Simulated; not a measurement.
# RbB3P3S12: one candidate of a structure search

Where does this trial cell of RbB3P3S12 go when cell and atoms are let free?

Computed with an electronic-structure code (DFT PBE, scalar-relativistic, plane waves, PAW, unless a step's input says otherwise).

## (1) The structure to begin with

The structure is cubic, space group Pm-3m (No. 221). The conventional cell has a = 6.998 Å, b = 6.998 Å, c = 6.998 Å, α = 90.00°, β = 90.00°, γ = 90.00°. Rb (site symmetry m-3m) has 6 B at 3.50 Å and 24 S at 3.87 Å as nearest neighbours. Around B (site symmetry 4/mmm) lie 4 S at 1.64 Å. P (site symmetry 4/mmm) is surrounded by 4 S at 1.86 Å. S (site symmetry mm2) is surrounded by 1 B at 1.64 Å and 1 P at 1.86 Å.

Coordinates:

```cif
data_structure
_symmetry_space_group_name_H-M 'P 1'
_symmetry_Int_Tables_number 1
_cell_length_a 6.9983
_cell_length_b 6.9983
_cell_length_c 6.9983
_cell_angle_alpha 90.000
_cell_angle_beta 90.000
_cell_angle_gamma 90.000
_cell_volume 342.76
loop_
_atom_site_label
_atom_site_type_symbol
_atom_site_fract_x
_atom_site_fract_y
_atom_site_fract_z
_atom_site_occupancy
Rb1 Rb 0.00000 0.00000 0.00000 1
B1 B 0.00000 0.50000 0.00000 1
B2 B 0.00000 0.00000 0.50000 1
B3 B 0.50000 0.00000 0.00000 1
P1 P 0.50000 0.00000 0.50000 1
P2 P 0.50000 0.50000 0.00000 1
P3 P 0.00000 0.50000 0.50000 1
S1 S 0.76524 0.50000 0.00000 1
S2 S 0.23476 0.50000 0.00000 1
S3 S 0.00000 0.50000 0.76524 1
S4 S 0.00000 0.50000 0.23476 1
S5 S 0.76524 0.00000 0.50000 1
S6 S 0.23476 0.00000 0.50000 1
S7 S 0.00000 0.76524 0.50000 1
S8 S 0.00000 0.23476 0.50000 1
S9 S 0.50000 0.00000 0.76524 1
S10 S 0.50000 0.00000 0.23476 1
S11 S 0.50000 0.76524 0.00000 1
S12 S 0.50000 0.23476 0.00000 1
```

A structure generator made this guess: 4-connected net, bridging atoms on its edges, guests in its cages (Pm-3m, No. 221). Lengths come from tabulated atomic sizes and are only a guess.

## (2) The guess as it stands, on a coarse mesh

input.yaml reads:

```yaml
crystal:
  lattice:
    - [6.99833807, 0.0, 0.0]
    - [0.0, 6.99833807, 0.0]
    - [0.0, 0.0, 6.99833807]
  atoms:
    - { symbol: Rb, position: [0.0, 0.0, 0.0] }
    - { symbol: B, position: [0.0, 0.5, 0.0] }
    - { symbol: B, position: [0.0, 0.0, 0.5] }
    - { symbol: B, position: [0.5, 0.0, 0.0] }
    - { symbol: P, position: [0.5, 0.0, 0.5] }
    - { symbol: P, position: [0.5, 0.5, 0.0] }
    - { symbol: P, position: [0.0, 0.5, 0.5] }
    - { symbol: S, position: [0.7652412, 0.5, 0.0] }
    - { symbol: S, position: [0.2347588, 0.5, 0.0] }
    - { symbol: S, position: [0.0, 0.5, 0.7652412] }
    - { symbol: S, position: [0.0, 0.5, 0.2347588] }
    - { symbol: S, position: [0.7652412, 0.0, 0.5] }
    - { symbol: S, position: [0.2347588, 0.0, 0.5] }
    - { symbol: S, position: [0.0, 0.7652412, 0.5] }
    - { symbol: S, position: [0.0, 0.2347588, 0.5] }
    - { symbol: S, position: [0.5, 0.0, 0.7652412] }
    - { symbol: S, position: [0.5, 0.0, 0.2347588] }
    - { symbol: S, position: [0.5, 0.7652412, 0.0] }
    - { symbol: S, position: [0.5, 0.2347588, 0.0] }
basis:
  ecutwfc: 420
kpoints:
  mp_grid: { grid: [4, 4, 4] }
hamiltonian:
  xc: pbe
scf:
  occupations: { method: gaussian, width: 0.1 }
  lower_state_search: "off"
output:
  forces: true
  stress: true
  eigenvalues: true
```

Launch:

```
dft run input.yaml --threads 1 --pin off --max-ram 2560MiB --backend cpu --events-out ev --progress --plain --runs-dir out
```

Standard output (excerpt; [...] marks lines left out):

```text
[...]
SCF converged after 7 iterations
Free energy (F): -16785.270206 eV
[...]
E sigma→0 (E₀):  -16785.249591 eV
Entropy (-TS):   -0.041230 eV (-2.170 meV/atom)
Fermi energy:    7.501919 eV
[...]
--- Forces (eV/Å), atoms counted from 1 ---
  atom   1  Rb    -0.00000000     0.00000000    -0.00000000
  atom   2  B     -0.00000000     0.00000000     0.00000000
  atom   3  B     -0.00000000     0.00000000     0.00000000
  atom   4  B     -0.00000000     0.00000000     0.00000000
  atom   5  P     -0.00000000    -0.00000000     0.00000000
  atom   6  P      0.00000000    -0.00000000     0.00000000
  atom   7  P     -0.00000000     0.00000000    -0.00000000
  atom   8  S     -1.30918449     0.00000000     0.00000000
[...]
--- Stress (GPa, compression-positive) ---
       61.026905       0.000000       0.000000
       -0.000000      61.026905       0.000000
        0.000000       0.000000      61.026905
  P = ⅓ Tr σ = 61.0269 GPa (610.269 kbar)
--- Band table (eV; the first three rows and the last of 10) ---
[...]
```

It took 17 s on 1 thread of Intel Xeon Platinum 8488C (Sapphire Rapids), shared host; peak memory 0.7 GiB.

The probe gives pressure 61.0 GPa, largest force 1.31 eV/Å, gap on this mesh none (metal). A cheap, loose relaxation comes first.

[end of part 1 of 3]
